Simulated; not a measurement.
# C2H7InN radical: one molecule under many settings

Aim: run C2H7InN radical under a spread of inputs, and see what each costs and gives.

Computed with an electronic-structure code, Gaussian basis. Level: the settings change from run to run.

## 1. The relaxed structure

An earlier PBE0-D4 in a triple-zeta def2 set relaxation fixed the geometry. In takes a core potential in def2 sets; no spin-orbit term is included.

SMILES `[CH2][N](C)[InH2]`, 11 atoms, charge 0, spin multiplicity 2.

Atoms are counted from 1 here; the program's logs count them from 0.

Bond lengths: C1–N2 1.262 Å, C1–H5 1.087 Å, C1–H6 1.094 Å, N2–C3 1.445 Å, N2–In4 2.378 Å, C3–H7 1.092 Å, C3–H8 1.092 Å, C3–H9 1.094 Å, In4–H10 1.760 Å, In4–H11 1.756 Å. Angles: N2–C1–H5 119.0°, N2–C1–H6 122.0°, H5–C1–H6 119.0°, C1–N2–C3 119.8°, C1–N2–In4 121.6°, C3–N2–In4 118.5°, N2–C3–H7 108.7°, N2–C3–H8 109.0°, N2–C3–H9 112.3°, H7–C3–H8 107.3°, H7–C3–H9 109.8°, H8–C3–H9 109.6°, N2–In4–H10 93.0°, N2–In4–H11 95.1°, H10–In4–H11 121.7°.

## 2. RPBE/def2-TZVP

Set apart from the defaults: atoms shaken by 0.08 Å, a grid of angular degree 23, D3(BJ) dispersion.

File in.yaml:

```yaml
crystal:
  periodic: [false, false, false]
  atoms:
    - {symbol: C, position_ang: [-0.682190, 1.379064, 0.211523]}
    - {symbol: N, position_ang: [0.074649, 0.291648, 0.159252]}
    - {symbol: C, position_ang: [-0.076708, -0.617879, 1.344464]}
    - {symbol: In, position_ang: [1.057817, -0.403554, -1.956413]}
    - {symbol: H, position_ang: [-0.501584, 2.113172, -0.595209]}
    - {symbol: H, position_ang: [-1.072621, 1.668262, 0.934541]}
    - {symbol: H, position_ang: [-0.485789, -1.691283, 1.104024]}
    - {symbol: H, position_ang: [0.986168, -0.977954, 1.554400]}
    - {symbol: H, position_ang: [-0.509659, -0.111593, 1.985423]}
    - {symbol: H, position_ang: [0.510459, 0.765332, -2.820219]}
    - {symbol: H, position_ang: [0.485737, -2.090037, -1.840467]}
basis:
  gaussian: {orbitals: def2-TZVP, final_grid: {core_spheres: 8, valence_spheres: 7, degree: 23}}
magnetization: {spin_polarized: true, initial_magnetization: 1}
hamiltonian: {xc: {name: RPBE}, dispersion: d3bj}
output: {forces: true}
```

On the command line:

```
$ dft run in.yaml --threads 4 --pin off --events-out ev --progress --plain --max-ram 10444MiB
```

What it wrote, cut to the lines that bear on the results:

```text
Functional definition: RPBE
  name "RPBE"
  cite "Hammer, Hansen & Nørskov, Phys. Rev. B 59, 7413 (1999) doi:10.1103/PhysRevB.59.7413"
  cite "Perdew, Burke & Ernzerhof, Phys. Rev. Lett. 77, 3865 (1996) doi:10.1103/PhysRevLett.77.3865"
[...]
1211 factors; their error is unknown
[...]
mean field -8850.71900755 eV, -325.2579242947 hartree, gradient 4.8e-5 eV, S^2 0.752617; 1 other end points of the search recorded, 0 dependent functions left out
[...]
reference -8850.71906471 eV, -325.2579263952 hartree; 24, 23 occupied and 161, 162 virtual orbitals, 1211 factors
Total energy: -8851.80441751 eV, -325.2978123750 hartree
Atom 0 at    -0.682190     1.379064     0.211523 Å, force     8.806293    -4.937165   -12.241368 eV/Å
Atom 1 at     0.074649     0.291648     0.159252 Å, force    -1.945823    -0.059453    -0.395894 eV/Å
Atom 2 at    -0.076708    -0.617879     1.344464 Å, force     5.896729    -6.408450    -7.659723 eV/Å
Atom 3 at     1.057817    -0.403554    -1.956413 Å, force     1.038763    -2.507549     2.273979 eV/Å
Atom 4 at    -0.501584     2.113172    -0.595209 Å, force    -0.400582    -0.387102     0.000242 eV/Å
Atom 5 at    -1.072621     1.668262     0.934541 Å, force    -6.925803     4.383602    12.182083 eV/Å
Atom 6 at    -0.485789    -1.691283     1.104024 Å, force    -0.180459     2.096909     0.018676 eV/Å
Atom 7 at     0.986168    -0.977954     1.554400 Å, force    -0.930919     0.918958     0.474458 eV/Å
Atom 8 at    -0.509659    -0.111593     1.985423 Å, force    -4.274269     4.244195     7.082972 eV/Å
Atom 9 at     0.510459     0.765332    -2.820219 Å, force    -1.156566     2.418107    -1.753517 eV/Å
Atom 10 at     0.485737    -2.090037    -1.840467 Å, force     0.072636     0.237948     0.018093 eV/Å
Dipole moment:    -0.367552     0.305649     0.653214 e Å
```

It took 1.1 s on 4 threads of AMD EPYC 9R45, shared host.

Largest force 15.867 eV/Å, dipole 3.89 D, ⟨S²⟩ 0.753.

## 3. PBE/def2-SVPD

This run has a point charge of 1.00 e beside it, the search for lower states set to off.

File in.yaml:

```yaml
crystal:
  periodic: [false, false, false]
  atoms:
    - {symbol: C, position_ang: [-0.559628, 1.330107, 0.171593]}
    - {symbol: N, position_ang: [0.002780, 0.202686, 0.104183]}
    - {symbol: C, position_ang: [0.025935, -0.658639, 1.264049]}
    - {symbol: In, position_ang: [1.126125, -0.513548, -1.865163]}
    - {symbol: H, position_ang: [-0.577119, 1.964675, -0.711372]}
    - {symbol: H, position_ang: [-1.029174, 1.689848, 1.091393]}
    - {symbol: H, position_ang: [-0.437486, -1.611730, 1.001607]}
    - {symbol: H, position_ang: [1.063939, -0.866004, 1.531945]}
    - {symbol: H, position_ang: [-0.493280, -0.217278, 2.120492]}
    - {symbol: H, position_ang: [0.463099, 0.799418, -2.831547]}
    - {symbol: H, position_ang: [0.414799, -2.119523, -1.877189]}
basis:
  gaussian: {orbitals: def2-SVPD, point_charges: [{charge: 1.00, position_ang: [5.145, 0.326, -0.971]}]}
magnetization: {spin_polarized: true, initial_magnetization: 1}
hamiltonian: {xc: {name: PBE}}
scf: {lower_state_search: off}
```

Same command.

What it wrote, cut to the lines that bear on the results:

```text
Functional definition: PBE
  name "PBE"
  cite "Perdew, Burke & Ernzerhof, Phys. Rev. Lett. 77, 3865 (1996) doi:10.1103/PhysRevLett.77.3865"
  parent pbe
[...]
1314 factors; their error is unknown
[...]
mean field -8843.40694660 eV, -324.9892110111 hartree, gradient 5.0e-6 eV, S^2 0.750900; 0 other end points of the search recorded, 0 dependent functions left out
reference -8843.40700849 eV, -324.9892132855 hartree; 24, 23 occupied and 124, 125 virtual orbitals, 1314 factors
Total energy: -8843.40700849 eV, -324.9892132855 hartree
Checks for a lower state left out: stability, starts, cluster_reference, orbital_swaps, neighbouring_geometries, increment
```

It took 0.6 s on 4 threads of AMD EPYC 9R45, shared host.

⟨S²⟩ 0.751.

## 4. r2SCAN50/STO-3G

Options: coordinates scaled by 1.25, D3(BJ) with three-body dispersion.

File in.yaml:

```yaml
crystal:
  periodic: [false, false, false]
  atoms:
    - {symbol: C, position_ang: [-0.699535, 1.662634, 0.214492]}
    - {symbol: N, position_ang: [0.003474, 0.253357, 0.130229]}
    - {symbol: C, position_ang: [0.032419, -0.823299, 1.580061]}
    - {symbol: In, position_ang: [1.407656, -0.641935, -2.331454]}
    - {symbol: H, position_ang: [-0.721399, 2.455844, -0.889215]}
    - {symbol: H, position_ang: [-1.286468, 2.112309, 1.364241]}
    - {symbol: H, position_ang: [-0.546858, -2.014662, 1.252009]}
    - {symbol: H, position_ang: [1.329924, -1.082505, 1.914931]}
    - {symbol: H, position_ang: [-0.616600, -0.271598, 2.650614]}
    - {symbol: H, position_ang: [0.578874, 0.999272, -3.539434]}
    - {symbol: H, position_ang: [0.518499, -2.649404, -2.346486]}
basis:
  gaussian: {orbitals: STO-3G}
magnetization: {spin_polarized: true, initial_magnetization: 1}
hamiltonian: {xc: {name: r2SCAN50}, dispersion: d3bjatm}
output: {forces: true}
```

Same command.

What it wrote, cut to the lines that bear on the results:

```text
Functional definition: r2SCAN50
  name "r2SCAN50"
  cite "Bursch, Neugebauer, Ehlert & Grimme, J. Chem. Phys. 156, 134105 (2022) doi:10.1063/5.0086040"
  cite "Furness, Kaplan, Ning, Perdew & Sun, J. Phys. Chem. Lett. 11, 8208 (2020) doi:10.1021/acs.jpclett.0c02405"
  cite "Furness, Kaplan, Ning, Perdew & Sun, J. Phys. Chem. Lett. 11, 9248 (2020) doi:10.1021/acs.jpclett.0c03077"
  parent r2scan
[...]
659 factors; integrals over basis functions are off by at most 3.9e-5 eV
[...]
mean field -158319.73441177 eV, -5818.1429266624 hartree, gradient 1.2e-5 eV, S^2 1.479647; 3 other end points of the search recorded, 0 dependent functions left out
[...]
reference -158319.73441710 eV, -5818.1429268583 hartree; 38, 37 occupied and 11, 12 virtual orbitals, 659 factors
Total energy: -158319.82784460 eV, -5818.1463602554 hartree
[...]
Atom 1 at     0.003474     0.253357     0.130229 Å, force    -1.830270     1.951560     2.496625 eV/Å
Atom 2 at     0.032419    -0.823299     1.580061 Å, force    -0.205081    -0.314417     1.111807 eV/Å
Atom 3 at     1.407656    -0.641935    -2.331454 Å, force    -3.136987    -0.276355    -1.110974 eV/Å
Atom 4 at    -0.721399     2.455844    -0.889215 Å, force     0.233057    -3.872111     5.019468 eV/Å
Atom 5 at    -1.286468     2.112309     1.364241 Å, force     2.670723    -2.028377    -5.260564 eV/Å
Atom 6 at    -0.546858    -2.014662     1.252009 Å, force     2.550938     5.650785     1.262739 eV/Å
Atom 7 at     1.329924    -1.082505     1.914931 Å, force    -5.906618     1.444149    -1.718214 eV/Å
Atom 8 at    -0.616600    -0.271598     2.650614 Å, force     2.945167    -2.449133    -4.937480 eV/Å
Atom 9 at     0.578874     0.999272    -3.539434 Å, force     1.272056    -2.893989     2.073961 eV/Å
Atom 10 at     0.518499    -2.649404    -2.346486 Å, force     1.387772     3.520666    -0.025327 eV/Å
Dipole moment:    -0.074104     0.256173     0.765727 e Å
```

It took 2.1 s on 4 threads of AMD EPYC 9R45, shared host.

Largest force 6.344 eV/Å, dipole 3.89 D, ⟨S²⟩ 1.480. The spin excess of 0.73 shows a contaminated determinant.

## 5. rPW86-PBE/def2-TZVP

This run has charge +1, multiplicity 1.

File in.yaml:

```yaml
crystal:
  periodic: [false, false, false]
  atoms:
    - {symbol: C, position_ang: [-0.559628, 1.330107, 0.171593]}
    - {symbol: N, position_ang: [0.002780, 0.202686, 0.104183]}
    - {symbol: C, position_ang: [0.025935, -0.658639, 1.264049]}
    - {symbol: In, position_ang: [1.126125, -0.513548, -1.865163]}
    - {symbol: H, position_ang: [-0.577119, 1.964675, -0.711372]}
    - {symbol: H, position_ang: [-1.029174, 1.689848, 1.091393]}
    - {symbol: H, position_ang: [-0.437486, -1.611730, 1.001607]}
    - {symbol: H, position_ang: [1.063939, -0.866004, 1.531945]}
    - {symbol: H, position_ang: [-0.493280, -0.217278, 2.120492]}
    - {symbol: H, position_ang: [0.463099, 0.799418, -2.831547]}
    - {symbol: H, position_ang: [0.414799, -2.119523, -1.877189]}
basis:
  gaussian: {orbitals: def2-TZVP}
total_charge: 1
hamiltonian: {xc: {name: rPW86-PBE}}
output: {forces: true}
```

The command is unchanged.

What it wrote, cut to the lines that bear on the results:

```text
Functional definition: rPW86-PBE
  name "rPW86-PBE"
  cite "Murray, Lee & Langreth, J. Chem. Theory Comput. 5, 2754 (2009) doi:10.1021/ct900365q"
  cite "Perdew, Burke & Ernzerhof, Phys. Rev. Lett. 77, 3865 (1996) doi:10.1103/PhysRevLett.77.3865"
  parent pbe
[...]
1211 factors; their error is unknown
[...]
mean field -8859.14813879 eV, -325.5676891544 hartree, gradient 7.1e-6 eV, S^2 0.000000; 0 other end points of the search recorded, 0 dependent functions left out
[...]
reference -8859.14826268 eV, -325.5676937072 hartree; 23, 23 occupied and 162, 162 virtual orbitals, 1211 factors
Total energy: -8859.14826268 eV, -325.5676937072 hartree
Atom 0 at    -0.559628     1.330107     0.171593 Å, force    -0.357657     0.907889    -0.235096 eV/Å
Atom 1 at     0.002780     0.202686     0.104183 Å, force     0.857998    -0.446231    -0.293348 eV/Å
Atom 2 at     0.025935    -0.658639     1.264049 Å, force     0.054967    -0.480311     0.450320 eV/Å
Atom 3 at     1.126125    -0.513548    -1.865163 Å, force    -2.182213    -0.027492    -0.340301 eV/Å
Atom 4 at    -0.577119     1.964675    -0.711372 Å, force    -0.009103     0.204645    -0.031763 eV/Å
Atom 5 at    -1.029174     1.689848     1.091393 Å, force    -0.129128    -0.019465    -0.015045 eV/Å
Atom 6 at    -0.437486    -1.611730     1.001607 Å, force    -0.082911    -0.147132     0.036150 eV/Å
Atom 7 at     1.063939    -0.866004     1.531945 Å, force     0.129243    -0.045754     0.124828 eV/Å
Atom 8 at    -0.493280    -0.217278     2.120492 Å, force    -0.021543     0.005521     0.027037 eV/Å
Atom 9 at     0.463099     0.799418    -2.831547 Å, force     0.858629     0.172291     0.091590 eV/Å
Atom 10 at     0.414799    -2.119523    -1.877189 Å, force     0.881718    -0.123961     0.185628 eV/Å
Dipole moment:     0.015477     0.255267     0.487893 e Å
```

Wall time 1.6 s (4 threads of AMD EPYC 9R45, shared host).

Largest force 2.209 eV/Å.

## 6. PBE/def2-SVPD

This run has charge +1, multiplicity 1, a grid of angular degree 47, a point charge of 0.50 e beside it.

in.yaml: that of step 5 with these lines changed.

```diff
@@ -15,5 +15,5 @@
 basis:
-  gaussian: {orbitals: def2-TZVP}
+  gaussian: {orbitals: def2-SVPD, final_grid: {core_spheres: 20, valence_spheres: 16, degree: 47}, point_charges: [{charge: 0.50, position_ang: [4.406, -0.415, -0.767]}]}
 total_charge: 1
-hamiltonian: {xc: {name: rPW86-PBE}}
+hamiltonian: {xc: {name: PBE}}
 output: {forces: true}
```

Same command.

What it wrote, cut to the lines that bear on the results:

```text
Functional definition: PBE
  name "PBE"
  cite "Perdew, Burke & Ernzerhof, Phys. Rev. Lett. 77, 3865 (1996) doi:10.1103/PhysRevLett.77.3865"
  parent pbe
[...]
1314 factors; their error is unknown
[...]
mean field -8834.32307214 eV, -324.6553847821 hartree, gradient 2.1e-5 eV, S^2 0.000000; 0 other end points of the search recorded, 0 dependent functions left out
[...]
reference -8834.32312232 eV, -324.6553866260 hartree; 23, 23 occupied and 125, 125 virtual orbitals, 1314 factors
Total energy: -8834.32312232 eV, -324.6553866260 hartree
Atom 0 at    -0.559628     1.330107     0.171593 Å, force    -0.400943     1.010771    -0.308511 eV/Å
Atom 1 at     0.002780     0.202686     0.104183 Å, force     1.156700    -0.967110    -0.154739 eV/Å
Atom 2 at     0.025935    -0.658639     1.264049 Å, force     0.016138    -0.179084     0.025416 eV/Å
Atom 3 at     1.126125    -0.513548    -1.865163 Å, force    -2.861650     0.028353    -0.415321 eV/Å
Atom 4 at    -0.577119     1.964675    -0.711372 Å, force    -0.018375     0.460790    -0.372290 eV/Å
Atom 5 at    -1.029174     1.689848     1.091393 Å, force    -0.326404     0.101238     0.331081 eV/Å
Atom 6 at    -0.437486    -1.611730     1.001607 Å, force    -0.230864    -0.478912    -0.042748 eV/Å
Atom 7 at     1.063939    -0.866004     1.531945 Å, force     0.464206    -0.140807     0.232085 eV/Å
Atom 8 at    -0.493280    -0.217278     2.120492 Å, force    -0.189358     0.148162     0.303811 eV/Å
Atom 9 at     0.463099     0.799418    -2.831547 Å, force     0.921835     0.256654     0.059876 eV/Å
Atom 10 at     0.414799    -2.119523    -1.877189 Å, force     0.952336    -0.238324     0.219473 eV/Å
Dipole moment:    -0.213314     0.276995     0.500589 e Å
```

Wall time 1.1 s (4 threads of AMD EPYC 9R45, shared host).

Largest force 2.892 eV/Å.

(Part 1 of 2 ends here.)
